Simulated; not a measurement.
# LaP: stress in a strained cell

Aim: deform LaP (equal xx and yy strain of +2 %) and compute stress, forces and field gradients with LAPW, PAW and all-electron datasets made for the crystal.

Computed with an electronic-structure code (DFT LDA, scalar-relativistic, unless a step's input says otherwise).

**1. The structure to begin with**

It takes space group Fm-3m (No. 225, cubic). Conventional cell: a = 6.025 Å, b = 6.025 Å, c = 6.025 Å, α = 90.00°, β = 90.00°, γ = 90.00°. La (site symmetry m-3m) has 6 P at 3.01 Å as nearest neighbours. P (site symmetry m-3m) has 6 La at 3.01 Å as nearest neighbours.

Coordinates:

```cif
data_structure
_symmetry_space_group_name_H-M 'Fm-3m'
_symmetry_Int_Tables_number 225
_cell_length_a 6.0250
_cell_length_b 6.0250
_cell_length_c 6.0250
_cell_angle_alpha 90.000
_cell_angle_beta 90.000
_cell_angle_gamma 90.000
_cell_volume 218.71
loop_
_atom_site_label
_atom_site_type_symbol
_atom_site_symmetry_multiplicity
_atom_site_Wyckoff_symbol
_atom_site_fract_x
_atom_site_fract_y
_atom_site_fract_z
_atom_site_occupancy
La1 La 4 a 0.00000 0.00000 0.00000 1
P1 P 4 b 0.50000 0.00000 0.00000 1
```

The file gives the conventional cell by its symmetry; the runs use the cell typed in the input.

Atoms are numbered in the order of the input: La1, P2.

**2. After the deformation**

Space group Fm-3m before, I4/mmm after.

**3. All-electron LAPW**

input.yaml

```yaml
crystal:
  lattice:
    - [0.0, 3.07275, 3.0125]
    - [3.07275, 0.0, 3.0125]
    - [3.07275, 3.07275, 0.0]
  atoms:
    - { symbol: La, position: [0.0, 0.0, 0.0] }
    - { symbol: P, position: [0.5, 0.5, 0.5] }
kpoints:
  mp_grid: { grid: [10, 10, 10] }
  band_path:
    path:
      - [0.0, 0.0, 0.0]
      - [0.0, 0.5, 0.5]
      - [0.25, 0.75, 0.5]
      - [0.0, 0.5, 0.0]
      - [0.0, 0.0, 0.0]
      - [0.5, 0.5, 0.0]
      - [0.38005, 0.61995, 0.0]
      - [-0.38005, 0.38005, 0.0]
      - [0.0, 0.0, 0.0]
    npoints: 5
scf:
  occupations: { method: fermi_dirac, width: 0.03 }
hamiltonian:
  xc: lda
  pseudopotentials: { kind: all_electron, lapw: { basis_error: 0.001 } }
output:
  forces: true
  stress: true
  eigenvalues: true
```

Launch:

```bash
$ dft run input.yaml --threads 1 --pin off --max-ram 3072MiB --backend cpu --events-out ev --progress --plain --runs-dir out
```

Log:

```text
LAPW: plane waves up to 6.297 Å⁻¹, error target 1.0e-3 eV per atom; small_component_spin mean_spin; P in spheres of 1.358 Å, 13 of its electrons in bands, Dirac shells []; La in spheres of 1.655 Å, 29 of its electrons in bands, Dirac shells []
Engine: dft
Pseudopotentials: kind: all_electron
Pseudopotential: La, LAPW, valence charge 29, Koelling and Harmon's equation, gaussian nucleus
Pseudopotential: P, LAPW, valence charge 13, Koelling and Harmon's equation, gaussian nucleus
Functional definition: SPW92
  exchange = slater_x
  correlation = pw_c
Crystal: 2 atoms, lattice volume = 56.887 Å³
Basis set: ecut = 151.08858370441993 eV, 259 PW (Γ), exchange–correlation at level 2
Bands: 26, of which v1, the nominal top of the filled ones, is band 21 counted from 1 (20 counted from 0)
Symmetry: 16 space group operations
Space group: I4/mmm (ITA 139), of the structure as read, at distance tolerance 3.8e-5 Å
k-points: 102 of 1000
Non-local potential: La, projectors of the file, none
Non-local potential: P, projectors of the file, none
Initial density: superposition of atomic densities (chi_scale 0.1, normalization cell, long waves kept (reshape's long-wave potential 0.00 eV rms))
Initial wavefunctions: plane waves of lowest kinetic energy (no species holds an atomic orbital)
Functional: x = slater, c = lda
iter 1 solved again at ethr=3.19e-3 eV; its pass at ethr=1.00e-1 eV (dr2=1.34e0 eV) is discarded
SCF iter   1: F=—  HF=-240217.153930 eV  |F-HF|=—  |Δ(HF+E_count)|=         —  Δρ=3.16e-2  dr2=1.34e0  ethr=3.19e-3  ⟨swp⟩=2.0  Hψ=17283  notcnv=0
preconditioner: auto → none  [insulator: Δε(μ)=0.463 eV  Ē_g=11.127 eV  σ=0.030 eV  W_gap=1.00  n_scr=14 (ndim 8)  ℏωp=18.4 eV  f_vac=0.000  D(μ)=0.00/eV (n_scr^D=0)  ε∞_Penn≈3.7]
iter 2 solved again at ethr=3.17e-4 eV; its pass at ethr=3.19e-3 eV (dr2=1.33e-1 eV) is discarded
SCF iter   2: F=—  HF=-240216.889753 eV  |F-HF|=—  |Δ(HF+E_count)|=   2.64e-1  Δρ=1.15e-2  dr2=1.33e-1  ethr=3.17e-4  ⟨swp⟩=2.0  Hψ=14807  notcnv=0
SCF iter   3: F=—  HF=-240216.787139 eV  |F-HF|=—  |Δ(HF+E_count)|=   1.03e-1  Δρ=5.71e-3  dr2=3.48e-2  ethr=3.17e-4  ⟨swp⟩=3.0  Hψ=9578  notcnv=0
SCF iter   4: F=—  HF=-240216.781774 eV  |F-HF|=—  |Δ(HF+E_count)|=         —  Δρ=1.25e-3  dr2=1.15e-3  ethr=8.29e-5  ⟨swp⟩=2.0  Hψ=9090  notcnv=0
the basis was enlarged: its passes take 182.9 KiB over the memory plan, 1 of 1 planned eigensolver slots
SCF iter   5: F=—  HF=-240216.781488 eV  |F-HF|=—  |Δ(HF+E_count)|=   2.86e-4  Δρ=1.45e-4  dr2=1.04e-5  ethr=2.75e-6  ⟨swp⟩=2.0  Hψ=8679  notcnv=0
SCF iter   6: F=—  HF=-240216.781481 eV  |F-HF|=—  |Δ(HF+E_count)|=   6.50e-6  Δρ=2.71e-5  dr2=6.19e-7  ethr=2.48e-8  ⟨swp⟩=3.0  Hψ=8940  notcnv=0
SCF iter   7: F=-240216.781482 eV  HF=-240216.781482 eV  |F-HF|=5.30e-9  |Δ(HF+E_count)|=   8.54e-8  Δρ=3.94e-6  dr2=4.80e-9  ethr=1.47e-9  ⟨swp⟩=2.0  Hψ=8678  notcnv=0
SCF 1 converged in 7 iterations: F = -240216.781482 eV  dr2 = 4.80e-9
NSCF: frozen V_eff on 41 k-points
SCF converged after 7 iterations
Free energy (F): -240216.781482 eV
Harris-Foulkes:  -240216.781482 eV  (|F-HF|=5.30e-9)
Internal energy: -240216.780854 eV  (E = F + TS)
E sigma→0 (E₀):  -240216.781168 eV
Entropy (-TS):   -0.000627 eV (-0.314 meV/atom)
Fermi energy:    10.615812 eV
--- Per-component energies (eV) ---
  E_band       = -3397.275863
  E_kinetic    = 255881.792411
  E_xc         = -5975.148786
  E_electrostatic = -490123.424479  (all electrons and nuclei)
  E_smearing   = -0.000627  (= −TS)
  E_closure    = 0.000000  (closes the sum)
  E_atoms      = -240202.212790  (free atoms, spherical and without spin; not in F)
  Σ components = -240216.781482   (vs F -240216.781482, Δ=0.00e0)
  Basis errors (estimates in eV, not in F): energy 3.9e-4 per atom: plane waves 3.5e-4 (2.0e-4 summed), levels above the bands 4.4e-40, relativity 4.7e-9, radial functions 4.3e-5, core shells 1.7e-10; eigenvalues (radial functions only) 1.8e-6; not estimated: angular momenta, meshes, grids; target (lapw.basis_error) 1.0e-3; muffin-tin radii P 1.358 Å, La 1.655 Å
--- Forces (eV/Å), atoms counted from 1 ---
  atom   1  La    -0.00000000     0.00000000    -0.00000000
  atom   2  P      0.00000000     0.00000000    -0.00000000
  max |Σ_I F_I| component: 1.97e-30 eV/Å
--- Stress (GPa, compression-positive) ---
       -6.379726       0.000000       0.000000
        0.000000      -6.379726       0.000000
        0.000000       0.000000      -4.138725
  P = ⅓ Tr σ = -5.6327 GPa (-56.327 kbar)
--- Band table (eV; the first three rows and the last of 102) ---
  k-point 0: bands = ["-247.2969", "-181.1658", "-181.1658", "-181.1548", "-155.0353", "-106.3805", "-106.3805", "-106.3744", "-85.5395", "-85.5325", "-85.5325", "-85.5181", "-85.5074", "-21.3138", "-4.7883", "-4.7828", "-4.7828", "1.5349", "10.6701", "10.6701", "10.7294", "12.2731", "12.2731", "12.4284", "13.0006", "13.1164"]
  k-point 1: bands = ["-247.2969", "-181.1658", "-181.1658", "-181.1548", "-155.0353", "-106.3805", "-106.3805", "-106.3744", "-85.5395", "-85.5325", "-85.5325", "-85.5181", "-85.5074", "-21.3100", "-4.8487", "-4.7899", "-4.7881", "1.6581", "10.2257", "10.3948", "10.4365", "12.2906", "12.4052", "12.5073", "13.1363", "13.2197"]
  k-point 2: bands = ["-247.2969", "-181.1658", "-181.1658", "-181.1548", "-155.0353", "-106.3805", "-106.3805", "-106.3744", "-85.5395", "-85.5325", "-85.5325", "-85.5181", "-85.5074", "-21.3000", "-5.0078", "-4.8018", "-4.7995", "1.9831", "9.3327", "9.8758", "9.9046", "12.3314", "12.7011", "12.7601", "13.3084", "13.3111"]
  k-point 101: bands = ["-247.2969", "-181.1658", "-181.1658", "-181.1548", "-155.0353", "-106.3805", "-106.3805", "-106.3744", "-85.5395", "-85.5325", "-85.5325", "-85.5181", "-85.5074", "-21.2591", "-5.2299", "-4.9671", "-4.9671", "1.9307", "9.7629", "10.4289", "10.4289", "10.5243", "13.2316", "13.2609", "13.3500", "13.3500"]
```

Wall time 17 s (1 thread of Arm Neoverse V2, shared host); peak memory 0.37 GiB.

In short: pressure -5.63 GPa; no gap.

**4. Frozen-core PAW**

input.yaml

```yaml
crystal:
  lattice:
    - [0.0, 3.07275, 3.0125]
    - [3.07275, 0.0, 3.0125]
    - [3.07275, 3.07275, 0.0]
  atoms:
    - { symbol: La, position: [0.0, 0.0, 0.0] }
    - { symbol: P, position: [0.5, 0.5, 0.5] }
kpoints:
  mp_grid: { grid: [10, 10, 10] }
scf:
  occupations: { method: fermi_dirac, width: 0.03 }
hamiltonian:
  xc: lda
  pseudopotentials: { kind: paw }
output:
  forces: true
  stress: true
  eigenvalues: true
  efg: { contact_densities: true }
  write_density: true
  write_potential: true
  elf: true
  volumetric_format: npy
```

Launch:

```bash
$ dft run input.yaml --threads 1 --pin off --max-ram 3072MiB --backend cpu --events-out ev --progress --plain --runs-dir out
```

Log:

```text
La: output.efg is read without spin–orbit coupling, which moves field gradients at and beside such atoms by some per cent and up to a factor of two; PAW files take it under magnetization.noncollinear and magnetization.spin_orbit
[... 1 set-up line as earlier in the session ...]
Pseudopotentials: kind: paw
Pseudopotential: La, paw, valence charge 11, recommended cutoff 420 eV (normal)
Pseudopotential: P, paw, valence charge 5, recommended cutoff 420 eV (normal)
[... 3 set-up lines as earlier in the session ...]
Crystal: 2 atoms, lattice volume = 56.887 Å³
Basis set: ecut = 420 eV, 1115 PW (Γ)
Bands: 12, of which v1, the nominal top of the filled ones, is band 8 counted from 1 (7 counted from 0)
[... 2 set-up lines as earlier in the session ...]
k-points: 102 of 1000
Non-local potential: La, projectors of the file, l = 0: 3, l = 1: 2, l = 2: 2, l = 3: 3
Non-local potential: P, projectors of the file, l = 0: 2, l = 1: 2, l = 2: 2
PAW form: soft (Blöchl's): semilocal exchange-correlation on the pseudo side does not see the compensation charge
PAW frozen core: La, regenerated for the run's functional, and the local potential with it (the file was generated under x = pbe(κ = 0.804, μ = 0.2195149727645171), c = pbe(β = 0.06672455060314922))
PAW frozen core: P, regenerated for the run's functional, and the local potential with it (the file was generated under x = pbe(κ = 0.804, μ = 0.2195149727645171), c = pbe(β = 0.06672455060314922))
PAW one-centre angular grid: La, 590 points (default); XC on 64 Gauss nodes
PAW one-centre angular grid: P, 110 points (default); XC on 64 Gauss nodes
Initial density: superposition of atomic densities (neutral atoms: chi_scale 0, normalization atom), corrected by the library's trained network
Initial wavefunctions: pseudopotential atomic-orbital guess
[... 1 set-up line as earlier in the session ...]
SCF iter   1: F=—  HF=-6805.122736 eV  |F-HF|=—  |Δ(HF+E_count)|=         —  Δρ=4.34e-3  dr2=9.68e-3  ethr=1.77e-3  ⟨swp⟩=5.1  Hψ=6688  notcnv=0
preconditioner: auto → Kerker (q_TF=auto, 2.208 Å⁻¹)  [metal: Δε(μ)=0.028 eV  Ē_g=10.655 eV  σ=0.030 eV  W_gap=0.23  n_scr=14 (ndim 8)  ℏωp=18.4 eV  f_vac=0.000  D(μ)=0.23/eV (n_scr^D=0)]
SCF iter   2: F=—  HF=-6805.119914 eV  |F-HF|=—  |Δ(HF+E_count)|=   2.82e-3  Δρ=2.27e-3  dr2=2.26e-3  ethr=6.05e-5  ⟨swp⟩=2.8  Hψ=3416  notcnv=0
SCF iter   3: F=—  HF=-6805.119518 eV  |F-HF|=—  |Δ(HF+E_count)|=   3.96e-4  Δρ=4.73e-4  dr2=1.29e-4  ethr=1.41e-5  ⟨swp⟩=2.5  Hψ=2070  notcnv=0
SCF iter   4: F=—  HF=-6805.119503 eV  |F-HF|=—  |Δ(HF+E_count)|=   1.51e-5  Δρ=7.05e-5  dr2=2.55e-6  ethr=8.09e-7  ⟨swp⟩=2.4  Hψ=1905  notcnv=0
SCF iter   5: F=—  HF=-6805.119503 eV  |F-HF|=—  |Δ(HF+E_count)|=   2.42e-7  Δρ=2.08e-5  dr2=3.34e-7  ethr=1.59e-8  ⟨swp⟩=2.5  Hψ=1916  notcnv=0
SCF iter   6: F=-6805.119503 eV  HF=-6805.119503 eV  |F-HF|=2.07e-9  |Δ(HF+E_count)|=   6.93e-8  Δρ=5.53e-6  dr2=2.62e-8  ethr=6.25e-10  ⟨swp⟩=10.6  Hψ=9318  notcnv=0
SCF 1 converged in 6 iterations: F = -6805.119503 eV  dr2 = 2.62e-8
SCF converged after 6 iterations
Free energy (F): -6805.119503 eV
Harris-Foulkes:  -6805.119503 eV  (|F-HF|=2.07e-9)
Internal energy: -6805.118880 eV  (E = F + TS)
E sigma→0 (E₀):  -6805.119191 eV
Entropy (-TS):   -0.000623 eV (-0.312 meV/atom)
Fermi energy:    8.296949 eV
--- Per-component energies (eV) ---
  E_band       = -49.219380
  E_kinetic    = 259.719081
  E_local      = -412.132813  (includes V_loc(G=0)·N_el)
  E_nonlocal   = 134.862137
  E_hartree    = 125.745379
  E_xc         = -198.757437
  E_vxc        = -207.252886  (∫ρ·V_xc dr)
  E_paw        = -5784.304012  (= ΣΔE_a)
  E_vpaw       = -75.907932  (= ΣTr[D̂ρ^β])
  E_aug_tail   = 0.000003  (compensation charges beyond the density's cutoff)
  E_ewald      = -930.691286
  E_core_change = 0.440068  (= ΣΔE_core)
  E_smearing   = -0.000623  (= −TS)
  E_closure    = 0.000000  (closes the sum)
  Σ components = -6805.119503   (vs F -6805.119503, Δ=0.00e0)
--- Forces (eV/Å), atoms counted from 1 ---
  atom   1  La     0.00000000     0.00000000     0.00000000
  atom   2  P      0.00000000     0.00000000     0.00000000
  max |Σ_I F_I| component: 3.16e-30 eV/Å
--- Stress (GPa, compression-positive) ---
       -6.400169       0.000000       0.000000
        0.000000      -6.400169       0.000000
        0.000000       0.000000      -4.164507
  P = ⅓ Tr σ = -5.6549 GPa (-56.549 kbar)
--- PAW observables at the nuclei: V_zz in 10²¹ V/m², potentials from the cell's mean, atoms counted from 1 ---
  atom   1  La V_zz =    -3.030515   η = 0.0000   by run symmetry: allowed
            electrostatic potential = -9874.129669 V   contact ρ = 2238436.178868 e/Å³
  atom   2  P  V_zz =    -0.706929   η = 0.0000   by run symmetry: allowed
            electrostatic potential = -1498.212488 V   contact ρ = 15881.116275 e/Å³
--- Band table (eV; the first three rows and the last of 102) ---
  k-point 0: bands = ["-23.6370", "-7.1079", "-7.1028", "-7.1028", "-0.7831", "8.3496", "8.3496", "8.4089", "9.9560", "9.9560", "10.1113", "10.6619"]
  k-point 1: bands = ["-23.6332", "-7.1685", "-7.1096", "-7.1081", "-0.6600", "7.9065", "8.0754", "8.1171", "9.9701", "10.0868", "10.1884", "10.7985"]
  k-point 2: bands = ["-23.6233", "-7.3273", "-7.1217", "-7.1193", "-0.3351", "7.0142", "7.5573", "7.5861", "10.0071", "10.3778", "10.4362", "10.9714"]
  k-point 101: bands = ["-23.5825", "-7.5492", "-7.2870", "-7.2870", "-0.3879", "7.4446", "8.1095", "8.1095", "8.2066", "10.8907", "10.9209", "11.0089"]
```

Wall time 6.4 s (1 thread of Arm Neoverse V2, shared host); peak memory 0.43 GiB.

Read from it: pressure -5.65 GPa; no gap; Vzz La1 -3.03 (η = 0.00), P2 -0.71 (η = 0.00) (10²¹ V/m²).

The fields are shown in the conventional cell of this run's space group, carried over from its grid by interpolation.

Density in a lattice plane of the grid's cell (edges 4.35 and 6.03 Å, at 0.000 of the third edge), which holds La and P.

Values in e/Å³, 12 rows by 8 columns:
```
1.62 1.45 0.36 0.07 0.05 0.07 0.36 1.45
0.79 0.46 0.12 0.04 0.04 0.04 0.12 0.46
0.25 0.18 0.08 0.04 0.03 0.04 0.08 0.18
0.47 0.34 0.15 0.06 0.04 0.06 0.15 0.34
0.56 0.66 0.29 0.09 0.05 0.09 0.29 0.66
0.03 0.61 0.37 0.11 0.06 0.11 0.37 0.61
0.56 0.66 0.29 0.09 0.05 0.09 0.29 0.66
0.47 0.34 0.15 0.06 0.04 0.06 0.15 0.34
0.25 0.18 0.08 0.04 0.03 0.04 0.08 0.18
0.79 0.46 0.12 0.04 0.04 0.04 0.12 0.46
1.62 1.45 0.36 0.07 0.05 0.07 0.36 1.45
1.36 1.68 0.58 0.09 0.06 0.09 0.58 1.68
```
Columns run along the first of these edges and rows up along the second, over one cell in 8 and 12 even steps from the bottom left corner. Atoms in the plane (fractional): La at (0.00, 0.00), P at (0.00, 0.50).

ELF in the same plane.

Ten even steps from '0' (0.02) to '9' (0.84):
```
148994100000149984
899972000000027999
998620000000002689
543100000000000134
332221100000112223
877765311011356777
999987531013578999
789998631013689998
016999741014799961
003899741014799830
016999741014799961
789998631013689998
999987531013578999
877765311011356777
332221100000112223
543100000000000134
998620000000002689
899972000000027999
148994100000149984
006995100000159960
```
Columns run along the first of these edges and rows up along the second, over one cell in 18 and 20 even steps from the bottom left corner. Atoms in the plane (fractional): La at (0.00, 0.00), P at (0.00, 0.50).

Both are smooth fields of the valence electrons: close to the nuclei they are not physical.

Maxima of ELF outside the ion cores: 0.84 in the shell around P, 0.9 Å from P.

[end of part 1 of 2]
